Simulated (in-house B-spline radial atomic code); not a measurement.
# Ra¹³⁺: excited configurations

Aim: the energies of several excited configurations of Ra¹³⁺ above a reference configuration, each from its own self-consistent run.

Method: Dirac-Hartree-Fock, average of configuration, Fermi nucleus, basis-set limit. Code: in-house B-spline radial atomic code version 1.

### 1 Starting point

```
element       : radium (Z = 88)
charge        : +13
electrons     : 75
configuration : [Xe] 4f14 5d7
Hamiltonian   : Dirac-Coulomb
nucleus       : Fermi, rms radius 5.721 fm
```

Outer shells as boxes (Hund's rule):

[Xe] 4f14 5d7
```
[Xe] core
4f [↑↓][↑↓][↑↓][↑↓][↑↓][↑↓][↑↓]
5d [↑↓][↑↓][↑ ][↑ ][↑ ]
```

The boxes draw the filling by Hund's rule, which heavy ions in jj coupling don't follow; these runs average over all states of the configuration.

Settings, as recorded:

```ini
Z = 88
electrons = 75.0
configuration = [Xe] 4f14 5d7
hamiltonian = dirac
method = hf
spin_polarised = False
nucleus = fermi
rms_radius = 5.7211
mass_number = 226
atomic_mass = 226.025408186
speed_of_light = 137.035999084
```

The reference is known from an earlier run: -24978.703670 hartree in all. Up to eight levels, counted from the top:

| orbital | occupation | energy (eV) | <r> (bohr) |
| --- | --- | --- | --- |
| 4d5/2 | 6 | -843.65 | 0.3869 |
| 4f5/2 | 6 | -522.66 | 0.3817 |
| 4f7/2 | 8 | -514.19 | 0.3871 |
| 5s1/2 | 2 | -475.57 | 0.7257 |
| 5p1/2 | 2 | -415.09 | 0.7551 |
| 5p3/2 | 4 | -372.45 | 0.8216 |
| 5d3/2 | 2.8 | -282.51 | 0.9066 |
| 5d5/2 | 4.2 | -275.87 | 0.9292 |

### 2 [Kr] 4d10 4f14 5s2 5p5 5d7 9g1

The settings differ from step 1 so:

```diff
@@ -2,3 +2,3 @@
 electrons = 75.0
-configuration = [Xe] 4f14 5d7
+configuration = [Kr] 4d10 4f14 5s2 5p5 5d7 9g1
 hamiltonian = dirac
```

Main fields of the result record, rounded:

```text
{
  "status": "converged",
  "scf [iteration, energy, orbital gradient]": [
    [1, -24943.9639142, 1.57],
    [2, -24962.0750078, 0.661],
    [3, -24965.6009205, 0.135],
    [4, -24965.8028229, 0.0424],
    [5, -24965.8171029, 0.0176],
    [6, -24965.8197336, 0.00366],
    [7, -24965.8198207, 8.34e-05],
    [8, -24965.8198207, 1.11e-05],
    [9, -24965.8198207, 4.32e-07]
  ],
  "energy [hartree]": {"total": -24965.8198207, "kinetic": 29865.9053524, "nuclear": -63160.3950103, "coulomb": 8748.76667747, "exact_exchange": -420.096840264},
  "breit [hartree]": {"gaunt": 35.67887, "retardation": -3.771935, "frequency_dependence": -0.8035165},
  "qed [hartree]": {"self_energy": 28.0247, "uehling": -6.541713, "wichmann_kroll": 0.330324},
  "recoil [hartree]": 0.03525642,
  "total_with_corrections [hartree]": -24912.867836,
  "orbitals [hartree, bohr; first row names the columns]": [
    ["name", "occ", "eps", "<r>"],
    ["1s1/2", 2.0, -3854.964, 0.014565],
    ["2s1/2", 2.0, -721.75937, 0.06043],
    ["2p1/2", 2.0, -694.22742, 0.049276],
    ["2p3/2", 4.0, -581.04931, 0.058923],
    ["3s1/2", 2.0, -188.65883, 0.15698],
    ["3p1/2", 2.0, -176.21825, 0.14801],
    ["3p3/2", 4.0, -150.15626, 0.16537],
    ["3d3/2", 4.0, -130.31275, 0.14323],
    ["3d5/2", 6.0, -124.95198, 0.14842],
    ["4s1/2", 2.0, -54.506633, 0.34313],
    ["4p1/2", 2.0, -48.939258, 0.34291],
    ["4p3/2", 4.0, -42.201738, 0.37677],
    ["4d3/2", 4.0, -33.227249, 0.37584],
    ["4d5/2", 6.0, -31.963383, 0.38644],
    ["4f5/2", 6.0, -20.168183, 0.38077],
    ["4f7/2", 8.0, -19.856585, 0.38611],
    ["5s1/2", 2.0, -18.229351, 0.72129],
    ["5p1/2", 1.6667, -16.067923, 0.74931],
    ["5p3/2", 3.3333, -14.477499, 0.81378],
    ["5d3/2", 2.8, -11.107251, 0.8946],
    ["5d5/2", 4.2, -10.853394, 0.91596],
    ["9g7/2", 0.44444, -1.2777285, 7.4501],
    ["9g9/2", 0.55556, -1.2776325, 7.4516]
  ],
  "sum_r [bohr^k]": {"-1": 717.8349, "1": 34.50069, "2": 79.97668},
  "energy_minus_base [hartree]": 12.8838493,
  "energy_minus_base_with_corrections [hartree]": 12.8639136
}
```

Run time: 5 s. Hardware: 1 thread, shared host.

energy_minus_base is the energy less that of the reference run.

### 3 Run with [Kr] 4d10 4f14 5s2 5p5 5d7 9p1

The settings differ from step 2 so:

```diff
@@ -2,3 +2,3 @@
 electrons = 75.0
-configuration = [Kr] 4d10 4f14 5s2 5p5 5d7 9g1
+configuration = [Kr] 4d10 4f14 5s2 5p5 5d7 9p1
 hamiltonian = dirac
```

From the record:

```text
{
  "status": "converged",
  "scf [iteration, energy, orbital gradient]": [
    [1, -24944.8321543, 1.56],
    [2, -24962.876316, 0.661],
    [3, -24966.3957437, 0.135],
    [4, -24966.5968405, 0.0422],
    [5, -24966.6110179, 0.0176],
    [6, -24966.613634, 0.00368],
    [7, -24966.6137219, 8.51e-05],
    [8, -24966.6137219, 1.11e-05],
    [9, -24966.6137219, 4.42e-07]
  ],
  "energy [hartree]": {"total": -24966.6137219, "kinetic": 29866.8028222, "nuclear": -63166.8214558, "coulomb": 8753.51083066, "exact_exchange": -420.105918945},
  "breit [hartree]": {"gaunt": 35.68026, "retardation": -3.77215, "frequency_dependence": -0.8035709},
  "qed [hartree]": {"self_energy": 28.02483, "uehling": -6.541719, "wichmann_kroll": 0.3303245},
  "recoil [hartree]": 0.03525765,
  "total_with_corrections [hartree]": -24913.6604908,
  "orbitals [hartree, bohr; first row names the columns]": [
    ["name", "occ", "eps", "<r>"],
    ["1s1/2", 2.0, -3854.8919, 0.014565],
    ["2s1/2", 2.0, -721.69022, 0.060431],
    ["2p1/2", 2.0, -694.1578, 0.049276],
    ["2p3/2", 4.0, -580.9802, 0.058923],
    ["3s1/2", 2.0, -188.59275, 0.15698],
    ["3p1/2", 2.0, -176.15206, 0.14801],
    ["3p3/2", 4.0, -150.09044, 0.16537],
    ["3d3/2", 4.0, -130.24622, 0.14323],
    ["3d5/2", 6.0, -124.88558, 0.14842],
    ["4s1/2", 2.0, -54.443933, 0.34314],
    ["4p1/2", 2.0, -48.876606, 0.34291],
    ["4p3/2", 4.0, -42.139508, 0.37678],
    ["4d3/2", 4.0, -33.164584, 0.37586],
    ["4d5/2", 6.0, -31.900842, 0.38646],
    ["4f5/2", 6.0, -20.10527, 0.3808],
    ["4f7/2", 8.0, -19.793723, 0.38613],
    ["5s1/2", 2.0, -18.169822, 0.72128],
    ["5p1/2", 1.6667, -16.008331, 0.74927],
    ["5p3/2", 3.3333, -14.417894, 0.81374],
    ["5d3/2", 2.8, -11.047053, 0.89462],
    ["5d5/2", 4.2, -10.793194, 0.91598],
    ["9p1/2", 0.33333, -2.1198147, 4.9157],
    ["9p3/2", 0.66667, -2.0474718, 5.0908]
  ],
  "sum_r [bohr^k]": {"-1": 717.9079, "1": 32.08275, "2": 45.11498},
  "energy_minus_base [hartree]": 12.0899481,
  "energy_minus_base_with_corrections [hartree]": 12.0712589
}
```

It took 2.4 s on 1 thread, shared host.

### 4 Configuration [Xe] 4f14 5d6 9p1

The settings differ from step 3 so:

```diff
@@ -2,3 +2,3 @@
 electrons = 75.0
-configuration = [Kr] 4d10 4f14 5s2 5p5 5d7 9p1
+configuration = [Xe] 4f14 5d6 9p1
 hamiltonian = dirac
```

From the record:

```text
{
  "status": "converged",
  "scf [iteration, energy, orbital gradient]": [
    [1, -24949.1533656, 1.55],
    [2, -24966.8799684, 0.61],
    [3, -24970.357327, 0.126],
    [4, -24970.5547576, 0.0442],
    [5, -24970.5685241, 0.0161],
    [6, -24970.5710778, 0.00354],
    [7, -24970.5711822, 9.57e-05],
    [8, -24970.5711822, 1.02e-05],
    [9, -24970.5711822, 3.86e-07]
  ],
  "energy [hartree]": {"total": -24970.5711822, "kinetic": 29872.7126548, "nuclear": -63183.9671932, "coulomb": 8761.66030219, "exact_exchange": -420.976946001},
  "breit [hartree]": {"gaunt": 35.69815, "retardation": -3.774714, "frequency_dependence": -0.8046876},
  "qed [hartree]": {"self_energy": 28.02766, "uehling": -6.541945, "wichmann_kroll": 0.3303403},
  "recoil [hartree]": 0.03525343,
  "total_with_corrections [hartree]": -24917.6011279,
  "orbitals [hartree, bohr; first row names the columns]": [
    ["name", "occ", "eps", "<r>"],
    ["1s1/2", 2.0, -3854.7174, 0.014565],
    ["2s1/2", 2.0, -721.56578, 0.060431],
    ["2p1/2", 2.0, -694.02826, 0.049277],
    ["2p3/2", 4.0, -580.85636, 0.058923],
    ["3s1/2", 2.0, -188.4818, 0.15698],
    ["3p1/2", 2.0, -176.04357, 0.14801],
    ["3p3/2", 4.0, -149.98148, 0.16536],
    ["3d3/2", 4.0, -130.13142, 0.14323],
    ["3d5/2", 6.0, -124.77088, 0.14843],
    ["4s1/2", 2.0, -54.341293, 0.34314],
    ["4p1/2", 2.0, -48.776478, 0.34264],
    ["4p3/2", 4.0, -42.041038, 0.37639],
    ["4d3/2", 4.0, -33.053647, 0.37607],
    ["4d5/2", 6.0, -31.790003, 0.38666],
    ["5s1/2", 2.0, -18.173631, 0.7222],
    ["5p1/2", 2.0, -15.926443, 0.75045],
    ["5p3/2", 4.0, -14.334001, 0.81548],
    ["4f5/2", 6.0, -19.997491, 0.38107],
    ["4f7/2", 8.0, -19.685717, 0.3864],
    ["5d3/2", 2.4, -11.030344, 0.89576],
    ["5d5/2", 3.6, -10.779967, 0.9173],
    ["9p1/2", 0.33333, -2.1181161, 4.9196],
    ["9p3/2", 0.66667, -2.045932, 5.0946]
  ],
  "sum_r [bohr^k]": {"-1": 718.1027, "1": 31.99372, "2": 44.97225},
  "energy_minus_base [hartree]": 8.13248779,
  "energy_minus_base_with_corrections [hartree]": 8.13062179
}
```

Run time: 2.2 s. Hardware: 1 thread, shared host.

### 5 Run with [Kr] 4d9 4f14 5s2 5p6 5d7 8p1

The settings differ from step 4 so:

```diff
@@ -2,3 +2,3 @@
 electrons = 75.0
-configuration = [Xe] 4f14 5d6 9p1
+configuration = [Kr] 4d9 4f14 5s2 5p6 5d7 8p1
 hamiltonian = dirac
```

From the record:

```text
{
  "status": "converged",
  "scf [iteration, energy, orbital gradient]": [
    [1, -24924.4432169, 1.64],
    [2, -24945.6718333, 0.694],
    [3, -24950.0633582, 0.147],
    [4, -24950.3318942, 0.0516],
    [5, -24950.3505744, 0.0191],
    [6, -24950.3542793, 0.0039],
    [7, -24950.354361, 0.000119],
    [8, -24950.3543611, 1e-05],
    [9, -24950.3543611, 4.9e-07]
  ],
  "energy [hartree]": {"total": -24950.3543611, "kinetic": 29853.1578061, "nuclear": -63101.7219253, "coulomb": 8715.86261093, "exact_exchange": -417.652852836},
  "breit [hartree]": {"gaunt": 35.66867, "retardation": -3.770721, "frequency_dependence": -0.8050879},
  "qed [hartree]": {"self_energy": 28.03161, "uehling": -6.542821, "wichmann_kroll": 0.3303846},
  "recoil [hartree]": 0.03527535,
  "total_with_corrections [hartree]": -24897.4070491,
  "orbitals [hartree, bohr; first row names the columns]": [
    ["name", "occ", "eps", "<r>"],
    ["1s1/2", 2.0, -3855.6753, 0.014565],
    ["2s1/2", 2.0, -722.50707, 0.060428],
    ["2p1/2", 2.0, -694.97782, 0.049273],
    ["2p3/2", 4.0, -581.79623, 0.058918],
    ["3s1/2", 2.0, -189.29121, 0.15694],
    ["3p1/2", 2.0, -176.86252, 0.14796],
    ["3p3/2", 4.0, -150.78329, 0.16529],
    ["3d3/2", 4.0, -130.9498, 0.14332],
    ["3d5/2", 6.0, -125.58405, 0.14852],
    ["4s1/2", 2.0, -54.904693, 0.3423],
    ["4p1/2", 2.0, -49.313128, 0.34166],
    ["4p3/2", 4.0, -42.532517, 0.37512],
    ["4d3/2", 3.6, -33.628236, 0.37333],
    ["4d5/2", 5.4, -32.353658, 0.38366],
    ["4f5/2", 6.0, -20.533125, 0.37732],
    ["4f7/2", 8.0, -20.216675, 0.38246],
    ["5s1/2", 2.0, -18.385434, 0.71661],
    ["5p1/2", 2.0, -16.130183, 0.74386],
    ["5p3/2", 4.0, -14.498525, 0.80792],
    ["5d3/2", 2.8, -11.119621, 0.88598],
    ["5d5/2", 4.2, -10.859435, 0.90747],
    ["8p1/2", 0.33333, -2.9344953, 3.5472],
    ["8p3/2", 0.66667, -2.8168327, 3.6968]
  ],
  "sum_r [bohr^k]": {"-1": 717.1682, "1": 30.91893, "2": 31.97846},
  "energy_minus_base [hartree]": 28.3493089,
  "energy_minus_base_with_corrections [hartree]": 28.3247005
}
```

It took 2.3 s on 1 thread, shared host.

### 6 Run with [Xe] 4f13 5d7 7f1

The settings differ from step 5 so:

```diff
@@ -2,3 +2,3 @@
 electrons = 75.0
-configuration = [Kr] 4d9 4f14 5s2 5p6 5d7 8p1
+configuration = [Xe] 4f13 5d7 7f1
 hamiltonian = dirac
```

From the record:

```text
{
  "status": "converged",
  "scf [iteration, energy, orbital gradient]": [
    [1, -24937.3627906, 1.63],
    [2, -24958.3806316, 0.674],
    [3, -24962.5088949, 0.145],
    [4, -24962.7629177, 0.0471],
    [5, -24962.7804965, 0.0191],
    [6, -24962.7840308, 0.00315],
    [7, -24962.7841034, 8.96e-05],
    [8, -24962.7841035, 8.09e-06],
    [9, -24962.7841035, 2.55e-07]
  ],
  "energy [hartree]": {"total": -24962.7841035, "kinetic": 29866.7142522, "nuclear": -63132.7242357, "coulomb": 8721.90874685, "exact_exchange": -418.682866829},
  "breit [hartree]": {"gaunt": 35.70973, "retardation": -3.777265, "frequency_dependence": -0.8051271},
  "qed [hartree]": {"self_energy": 28.03134, "uehling": -6.542481, "wichmann_kroll": 0.3303673},
  "recoil [hartree]": 0.03527252,
  "total_with_corrections [hartree]": -24909.8022665,
  "orbitals [hartree, bohr; first row names the columns]": [
    ["name", "occ", "eps", "<r>"],
    ["1s1/2", 2.0, -3855.3146, 0.014565],
    ["2s1/2", 2.0, -722.22795, 0.060435],
    ["2p1/2", 2.0, -694.67442, 0.04928],
    ["2p3/2", 4.0, -581.51771, 0.058928],
    ["3s1/2", 2.0, -189.23376, 0.15697],
    ["3p1/2", 2.0, -176.78849, 0.148],
    ["3p3/2", 4.0, -150.72723, 0.16534],
    ["3d3/2", 4.0, -130.86663, 0.14321],
    ["3d5/2", 6.0, -125.5087, 0.1484],
    ["4s1/2", 2.0, -54.918927, 0.34227],
    ["4p1/2", 2.0, -49.346364, 0.34163],
    ["4p3/2", 4.0, -42.559359, 0.37502],
    ["4d3/2", 4.0, -33.556343, 0.37415],
    ["4d5/2", 6.0, -32.27889, 0.38457],
    ["5s1/2", 2.0, -18.349973, 0.71674],
    ["5p1/2", 2.0, -16.09521, 0.74404],
    ["5p3/2", 4.0, -14.465006, 0.80815],
    ["4f5/2", 5.5714, -20.551981, 0.37698],
    ["4f7/2", 7.4286, -20.234797, 0.38213],
    ["5d3/2", 2.8, -11.090815, 0.8853],
    ["5d5/2", 4.2, -10.831049, 0.90673],
    ["7f5/2", 0.42857, -2.8056563, 3.3485],
    ["7f7/2", 0.57143, -2.7958429, 3.3619]
  ],
  "sum_r [bohr^k]": {"-1": 717.5204, "1": 30.62719, "2": 29.86758},
  "energy_minus_base [hartree]": 15.9195665,
  "energy_minus_base_with_corrections [hartree]": 15.9294832
}
```

It took 2.4 s on 1 thread, shared host.

Radial density 4πr²n(r) and radial functions P(r) = rR(r):

| r (bohr) | 4πr²n | 4f7/2 | 5d5/2 | 7f7/2 |
| --- | --- | --- | --- | --- |
| 0.00182 | 39.41 | 0.0000 | 0.0001 | 0.0000 |
| 0.00288 | 66.17 | 0.0000 | 0.0003 | 0.0000 |
| 0.00458 | 100.1 | 0.0000 | 0.0009 | 0.0000 |
| 0.00726 | 127.9 | 0.0001 | 0.0034 | 0.0000 |
| 0.0115 | 131.1 | 0.0004 | 0.0115 | 0.0001 |
| 0.0183 | 117.5 | 0.0023 | 0.0369 | 0.0004 |
| 0.0290 | 137.9 | 0.0113 | 0.1049 | 0.0022 |
| 0.0461 | 168.4 | 0.0507 | 0.2509 | 0.0099 |
| 0.0731 | 136.6 | 0.1910 | 0.4409 | 0.0370 |
| 0.116 | 159.7 | 0.5684 | 0.4165 | 0.1075 |
| 0.184 | 111.8 | 1.2168 | -0.1510 | 0.2146 |
| 0.292 | 110.2 | 1.6843 | -0.6942 | 0.2250 |
| 0.464 | 62.14 | 1.3292 | 0.0281 | -0.0416 |
| 0.736 | 30.73 | 0.5100 | 1.1642 | -0.3698 |
| 1.17 | 8.560 | 0.0724 | 0.8906 | -0.0559 |
| 1.85 | 0.4470 | 0.0025 | 0.1674 | 0.4876 |
| 2.94 | 0.2114 | 0.0000 | 0.0044 | -0.4548 |
| 4.67 | 0.1870 | 0.0000 | 0.0000 | -0.4347 |
| 7.41 | 0.0002606 | 0.0000 | 0.0000 | -0.0164 |
| 11.8 | 3.971e-10 | 0.0000 | 0.0000 | 0.0000 |

Clear maxima of the radial density (full grid of the record): 0.0092, 0.046, 0.12, 0.29, 3.7 bohr.

### 7 All configurations in order

| net move | configuration | energy above the reference (eV) | with Breit, QED, recoil (eV) | largest <r> (bohr) |
| --- | --- | --- | --- | --- |
| 5d → 9p | [Xe] 4f14 5d6 9p1 | 221.30 | 221.25 | 5.09 |
| 5p → 9p | [Kr] 4d10 4f14 5s2 5p5 5d7 9p1 | 328.98 | 328.48 | 5.09 |
| 5p → 9g | [Kr] 4d10 4f14 5s2 5p5 5d7 9g1 | 350.59 | 350.04 | 7.45 |
| 4f → 7f | [Xe] 4f13 5d7 7f1 | 433.19 | 433.46 | 3.36 |
| 4d → 8p | [Kr] 4d9 4f14 5s2 5p6 5d7 8p1 | 771.42 | 770.75 | 3.70 |

Quantum defects of the promoted electron, δ = n − ζ/√(−2ε) with ζ = 14 and ε its orbital energy in hartree:

| promotion | δ |
| --- | --- |
| 5d → 9p | 2.119 |
| 5p → 9p | 2.122 |
| 5p → 9g | 0.242 |
| 4f → 7f | 1.084 |
| 4d → 8p | 2.142 |

**Reading.** At the bottom stands 5d → 9p (221.30 eV), at the top 4d → 8p (771.42 eV). 4 of them lie more than 2 % above the ionisation threshold that Koopmans' theorem gives (275.87 eV), where such states can decay by emitting an electron. Of those tabulated, the defect is largest for 8p (2.14) and least for 9g (0.24): low angular momentum penetrates the core, high angular momentum stays outside it. Two partly filled shells share a symmetry and can mix in the average, which may lower the energy, for: 5p → 9p; 4f → 7f; 4d → 8p. These are averages over configurations, without correlation, not spectroscopic levels.
